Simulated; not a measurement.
# C₅H₁₀Br₂: a spread of methods and bases, part 2 of 2

Gaussian basis; the settings change from run to run. The steps go on from the part before.

### 6 HSE06/cc-pVTZ-DK

This run has multiplicity 3, atoms shaken by 0.08 Å, D4 dispersion.

in.yaml

```yaml
crystal:
  periodic: [false, false, false]
  atoms:
    - {symbol: C, position_ang: [-1.689292, -0.374720, 1.210803]}
    - {symbol: C, position_ang: [-0.192224, -0.198835, 1.000412]}
    - {symbol: Br, position_ang: [0.575365, 1.335004, 1.988175]}
    - {symbol: C, position_ang: [0.220951, -0.329497, -0.398674]}
    - {symbol: C, position_ang: [1.882475, -0.050204, -0.561054]}
    - {symbol: C, position_ang: [-0.153166, 0.837152, -1.357786]}
    - {symbol: Br, position_ang: [-0.264301, -2.085784, -1.130983]}
    - {symbol: H, position_ang: [-1.987291, -0.429459, 2.071684]}
    - {symbol: H, position_ang: [-2.038261, 0.701663, 0.760852]}
    - {symbol: H, position_ang: [-2.100422, -1.130918, 0.699910]}
    - {symbol: H, position_ang: [0.114189, -1.151839, 1.323742]}
    - {symbol: H, position_ang: [2.287201, 0.583901, 0.008870]}
    - {symbol: H, position_ang: [2.189537, -1.137452, 0.220004]}
    - {symbol: H, position_ang: [2.286139, -0.334311, -1.454529]}
    - {symbol: H, position_ang: [0.414241, 0.920559, -2.398534]}
    - {symbol: H, position_ang: [-1.276534, 0.847810, -1.368879]}
    - {symbol: H, position_ang: [-0.005152, 1.963217, -0.833944]}
basis:
  gaussian: {orbitals: cc-pVTZ-DK}
magnetization: {spin_polarized: true, initial_magnetization: 2}
hamiltonian: {xc: {name: HSE06}, dispersion: d4}
output: {forces: true}
```

The run is started by

```bash
dft run in.yaml --threads 4 --pin off --events-out ev --progress --plain --max-ram 63488MiB --backend cuda --devices 0, --max-vram 37GiB
```

The log of the run:

```text
Functional definition: HSE06
  name "HSE06"
  cite "Heyd, Scuseria & Ernzerhof, J. Chem. Phys. 118, 8207 (2003) doi:10.1063/1.1564060"
  cite "Krukau, Vydrov, Izmaylov & Scuseria, J. Chem. Phys. 125, 224106 (2006) doi:10.1063/1.2404663"
  cite "Heyd & Scuseria, J. Chem. Phys. 120, 7274 (2004) doi:10.1063/1.1668634"
  cite "Ernzerhof & Perdew, J. Chem. Phys. 109, 3313 (1998) doi:10.1063/1.476928"
  cite "Perdew, Burke & Ernzerhof, Phys. Rev. Lett. 77, 3865 (1996) doi:10.1103/PhysRevLett.77.3865"
  parent pbe
  parameter a = 0.25
  parameter omega = 0.11/bohr
  # The whole range is PBE's own exchange, as in plane waves. The composition of these papers is wPBEh.
  exchange = pbe_x - a*pbe_x_sr(omega) + a*exact_x_sr(omega)
  correlation = pbe_c
2306 factors; their error is unknown
136 factors; integrals over basis functions are off by at most 2.7e-7 eV
mean field evaluation 1: about -147141.7936 eV, gradient 6.2e1 eV
mean field evaluation 2: about -147099.6926 eV, gradient 1.1e2 eV
mean field evaluation 4: about -147154.3938 eV, gradient 2.8e1 eV
mean field evaluation 8: about -147160.4565 eV, gradient 1.4e0 eV
mean field evaluation 16: about -147160.4647 eV, gradient 4.6e-1 eV
mean field evaluation 32: about -147161.0341 eV, gradient 9.0e-6 eV
mean field evaluation 64: about -147160.9675 eV, gradient 3.0e0 eV
mean field evaluation 96: about -147161.0706 eV, gradient 2.1e0 eV
mean field -147161.10060778 eV, -5408.0706979592 hartree, gradient 2.5e-6 eV, S^2 2.004962; 20 other end points of the search recorded, 0 dependent functions left out
the calculation of the forces begins
reference -147161.10065356 eV, -5408.0706996416 hartree; 56, 54 occupied and 320, 322 virtual orbitals, 2306 factors
Total energy: -147161.52425864 eV, -5408.0862668411 hartree
Relativity: scalar
Atom 0 at    -1.689292    -0.374720     1.210803 Å, force     3.515513     7.727562    -8.749168 eV/Å
Atom 1 at    -0.192224    -0.198835     1.000412 Å, force    -0.893660    -1.577969    -1.334030 eV/Å
Atom 2 at     0.575365     1.335004     1.988175 Å, force    -0.000699     0.288296     0.745200 eV/Å
Atom 3 at     0.220951    -0.329497    -0.398674 Å, force     3.068108     6.510307     0.401742 eV/Å
Atom 4 at     1.882475    -0.050204    -0.561054 Å, force    -4.129667   -10.374147     1.457028 eV/Å
Atom 5 at    -0.153166     0.837152    -1.357786 Å, force    -0.368095     3.391113     0.059320 eV/Å
Atom 6 at    -0.264301    -2.085784    -1.130983 Å, force    -0.889099    -4.073944    -2.178578 eV/Å
Atom 7 at    -1.987291    -0.429459     2.071684 Å, force    -2.727667    -0.298425     9.740747 eV/Å
Atom 8 at    -2.038261     0.701663     0.760852 Å, force    -0.241055    -2.620999     1.077553 eV/Å
Atom 9 at    -2.100422    -1.130918     0.699910 Å, force    -1.162791    -2.849774    -2.445319 eV/Å
Atom 10 at     0.114189    -1.151839     1.323742 Å, force     1.679213    -0.895693     1.797757 eV/Å
Atom 11 at     2.287201     0.583901     0.008870 Å, force     2.439001     5.976097     3.858591 eV/Å
Atom 12 at     2.189537    -1.137452     0.220004 Å, force    -0.396074     2.777465    -2.160319 eV/Å
Atom 13 at     2.286139    -0.334311    -1.454529 Å, force     0.769009    -0.159623    -2.524447 eV/Å
Atom 14 at     0.414241     0.920559    -2.398534 Å, force    -1.637705    -0.609425     2.213641 eV/Å
Atom 15 at    -1.276534     0.847810    -1.368879 Å, force     0.755837    -0.250057    -0.911722 eV/Å
Atom 16 at    -0.005152     1.963217    -0.833944 Å, force     0.219831    -2.960784    -1.047995 eV/Å
Dipole moment:     0.018255    -0.000340    -0.272613 e Å
```

Run time: 27 s. Hardware: 1 × H100 (card shared with other runs) with 4 threads of AMD EPYC 7R13, shared host; peak host memory 1.3 GiB.

Largest force 12.191 eV/Å, dipole 1.31 D, ⟨S²⟩ 2.005.

### 7 revPBE/cc-pVDZ

Set apart from the defaults: charge -1, multiplicity 2, D4 dispersion, relativity set to scalar.

in.yaml

```yaml
crystal:
  periodic: [false, false, false]
  atoms:
    - {symbol: C, position_ang: [-1.714208, -0.242627, 1.141980]}
    - {symbol: C, position_ang: [-0.210884, -0.267162, 1.004333]}
    - {symbol: Br, position_ang: [0.499514, 1.275700, 2.020598]}
    - {symbol: C, position_ang: [0.352245, -0.235398, -0.417824]}
    - {symbol: C, position_ang: [1.866423, -0.262161, -0.449897]}
    - {symbol: C, position_ang: [-0.210968, 0.870580, -1.282259]}
    - {symbol: Br, position_ang: [-0.232161, -1.972729, -1.215348]}
    - {symbol: H, position_ang: [-1.992769, -0.323489, 2.192316]}
    - {symbol: H, position_ang: [-2.135423, 0.684226, 0.752174]}
    - {symbol: H, position_ang: [-2.150305, -1.084098, 0.600126]}
    - {symbol: H, position_ang: [0.216337, -1.122546, 1.525946]}
    - {symbol: H, position_ang: [2.256364, 0.691275, -0.088097]}
    - {symbol: H, position_ang: [2.263198, -1.059670, 0.180040]}
    - {symbol: H, position_ang: [2.217771, -0.418219, -1.469857]}
    - {symbol: H, position_ang: [0.219530, 0.821677, -2.282500]}
    - {symbol: H, position_ang: [-1.294553, 0.808771, -1.372745]}
    - {symbol: H, position_ang: [0.049867, 1.835868, -0.838986]}
basis:
  gaussian: {orbitals: cc-pVDZ}
total_charge: -1
magnetization: {spin_polarized: true, initial_magnetization: 1}
hamiltonian: {xc: {name: revPBE}, dispersion: d4, pseudopotentials: {relativity: scalar}}
```

The run is started by

```bash
dft run in.yaml --threads 4 --pin off --events-out ev --progress --plain --max-ram 63488MiB --backend cpu
```

The log of the run:

```text
Functional definition: revPBE
  name "revPBE"
  cite "Zhang & Yang, Phys. Rev. Lett. 80, 890 (1998) doi:10.1103/PhysRevLett.80.890"
  cite "Perdew, Burke & Ernzerhof, Phys. Rev. Lett. 77, 3865 (1996) doi:10.1103/PhysRevLett.77.3865"
  parameter kappa = 1.245
  parameter beta = 0.06672455060314922
  exchange = pbe_x(kappa = kappa, mu = beta*pi^2/3)
  correlation = pbe_c(beta = beta)
2200 factors; their error is unknown
mean field evaluation 1: about -146760.0782 eV, gradient 4.2e1 eV
mean field evaluation 2: about -146747.1690 eV, gradient 6.3e1 eV
mean field evaluation 4: about -146768.9022 eV, gradient 4.6e0 eV
mean field evaluation 8: about -146769.0179 eV, gradient 1.6e-1 eV
mean field evaluation 16: about -146768.9480 eV, gradient 6.5e-4 eV
mean field -146768.94797729 eV, -5393.6593545996 hartree, gradient 3.3e-5 eV, S^2 0.751075; 2 other end points of the search recorded, 0 dependent functions left out
reference -146768.94801793 eV, -5393.6593560928 hartree; 56, 55 occupied and 118, 119 virtual orbitals, 2200 factors
Total energy: -146770.62988527 eV, -5393.7211635774 hartree
Relativity: scalar
```

It took 7 s on 4 threads of AMD EPYC 7R13, shared host.

⟨S²⟩ 0.751.

### 8 RPBE/def2-mTZVP

Options: D3(BJ) with three-body dispersion, the search for lower states set to off.

in.yaml: that of step 7 with these lines changed.

```diff
@@ -21,5 +21,4 @@
 basis:
-  gaussian: {orbitals: cc-pVDZ}
-total_charge: -1
-magnetization: {spin_polarized: true, initial_magnetization: 1}
-hamiltonian: {xc: {name: revPBE}, dispersion: d4, pseudopotentials: {relativity: scalar}}
+  gaussian: {orbitals: def2-mTZVP}
+hamiltonian: {xc: {name: RPBE}, dispersion: d3bjatm}
+scf: {lower_state_search: off}
```

The command is unchanged.

The log of the run (excerpt; [...] marks lines left out):

```text
Functional definition: RPBE
  name "RPBE"
  cite "Hammer, Hansen & Nørskov, Phys. Rev. B 59, 7413 (1999) doi:10.1103/PhysRevB.59.7413"
  cite "Perdew, Burke & Ernzerhof, Phys. Rev. Lett. 77, 3865 (1996) doi:10.1103/PhysRevLett.77.3865"
[...]
2092 factors; their error is unknown
[...]
mean field -145434.40710231 eV, -5344.6158820281 hartree, gradient 3.5e-6 eV, S^2 0.000000; 0 other end points of the search recorded, 0 dependent functions left out
reference -145434.40715083 eV, -5344.6158838112 hartree; 55, 55 occupied and 142, 142 virtual orbitals, 2092 factors
Total energy: -145436.84113281 eV, -5344.7053309991 hartree
Checks for a lower state left out: stability, starts, cluster_reference, orbital_swaps, neighbouring_geometries, increment
```

Wall time 1.8 s (4 threads of AMD EPYC 7R13, shared host).

### 9 B97/pcseg-2

Set apart from the defaults: density fitting with def2-universal-jkfit, finite nuclei.

in.yaml: that of step 8 with these lines changed.

```diff
@@ -21,4 +21,3 @@
 basis:
-  gaussian: {orbitals: def2-mTZVP}
-hamiltonian: {xc: {name: RPBE}, dispersion: d3bjatm}
-scf: {lower_state_search: off}
+  gaussian: {orbitals: pcseg-2, fitting: {mean_field: def2-universal-jkfit}, nuclear_model: gaussian}
+hamiltonian: {xc: {name: B97}}
```

The run is started by

```bash
dft run in.yaml --threads 4 --pin off --events-out ev --progress --plain --max-ram 63488MiB --backend cuda --devices 0, --max-vram 37GiB
```

The log of the run (excerpt; [...] marks lines left out):

```text
Functional definition: B97
  name "B97"
  cite "Becke, J. Chem. Phys. 107, 8554 (1997) doi:10.1063/1.475007"
[...]
      + integral(e_c_pw_opposite_spin*poly(b97_u_opposite, cos0, cos1, cos2))
1087 factors; integrals over basis functions are off by at most 1.0e0 eV
[...]
mean field -145436.67879406 eV, -5344.6993651600 hartree, gradient 2.5e-5 eV, S^2 0.000000; 0 other end points of the search recorded, 0 dependent functions left out
reference -145436.67882762 eV, -5344.6993663935 hartree; 55, 55 occupied and 321, 321 virtual orbitals, 1087 factors
Total energy: -145436.67882762 eV, -5344.6993663935 hartree
```

Wall time 2.7 s (1 × H100 (card shared with other runs) with 4 threads of AMD EPYC 7R13, shared host).

### 10 BLYP/x2c-TZVPPall

Set apart from the defaults: charge +1, multiplicity 2, D3(BJ) dispersion.

in.yaml: that of step 9 with these lines changed.

```diff
@@ -21,3 +21,5 @@
 basis:
-  gaussian: {orbitals: pcseg-2, fitting: {mean_field: def2-universal-jkfit}, nuclear_model: gaussian}
-hamiltonian: {xc: {name: B97}}
+  gaussian: {orbitals: x2c-TZVPPall}
+total_charge: 1
+magnetization: {spin_polarized: true, initial_magnetization: 1}
+hamiltonian: {xc: {name: BLYP}, dispersion: d3bj}
```

Launched as before.

The log of the run (excerpt; [...] marks lines left out):

```text
Functional definition: BLYP
  name "BLYP"
  cite "Becke, Phys. Rev. A 38, 3098 (1988) doi:10.1103/PhysRevA.38.3098"
  cite "Lee, Yang & Parr, Phys. Rev. B 37, 785 (1988) doi:10.1103/PhysRevB.37.785"
[...]
2246 factors; their error is unknown
[...]
mean field -147185.37276281 eV, -5408.9626832042 hartree, gradient 3.4e-6 eV, S^2 0.751123; 8 other end points of the search recorded, 0 dependent functions left out
reference -147185.37316172 eV, -5408.9626978642 hartree; 55, 54 occupied and 336, 337 virtual orbitals, 2246 factors
Total energy: -147186.55794398 eV, -5409.0062378089 hartree
Relativity: scalar
```

It took 13 s on 1 × H100 (card shared with other runs) with 4 threads of AMD EPYC 7R13, shared host; peak host memory 1 GiB.

⟨S²⟩ 0.751.

### 11 The runs in one table

| level | charge | multiplicity | geometry | functions | energy (eV) | time |
| --- | --- | --- | --- | --- | --- | --- |
| RPA/cc-pVTZ-DK | 0 | 1 | shaken | 376 | -147104.746 | 15 s |
| B97/def2-SVP | 0 | 1 | relaxed | 184 | -145412.014 | 9.5 s |
| wB97/STO-3G | 1 | 2 | relaxed | 71 | -143846.349 | 31 s |
| B97M-V/def2-mTZVPP | 0 | 1 | relaxed | 217 | -145418.262 | 8.5 s |
| HSE06/cc-pVTZ-DK | 0 | 3 | shaken | 376 | -147161.524 | 27 s |
| revPBE/cc-pVDZ | -1 | 2 | relaxed | 174 | -146770.630 | 7 s |
| RPBE/def2-mTZVP | 0 | 1 | relaxed | 197 | -145436.841 | 1.8 s |
| B97/pcseg-2 | 0 | 1 | relaxed | 376 | -145436.679 | 2.7 s |
| BLYP/x2c-TZVPPall | 1 | 2 | relaxed | 391 | -147186.558 | 13 s |

### 12 What came out

The summary covers parts 1 to 2.

```
                                         quantity                   value
                                             runs                       9
                                         quickest  RPBE/def2-mTZVP, 1.8 s
                                          slowest       wB97/STO-3G, 31 s
spread of total energies, same state and geometry                 24.8 eV
                  dipole, same state and geometry          0.51 to 0.58 D
```

In words: Run time spans a factor of 17, from RPBE/def2-mTZVP to wB97/STO-3G. The jobs differ in tasks and options as well as level. At the PBE0-D4/def2-TZVP geometry and in the same state, runs without warnings or point charges leave forces up to 0.53 eV/Å (B97/def2-SVP).
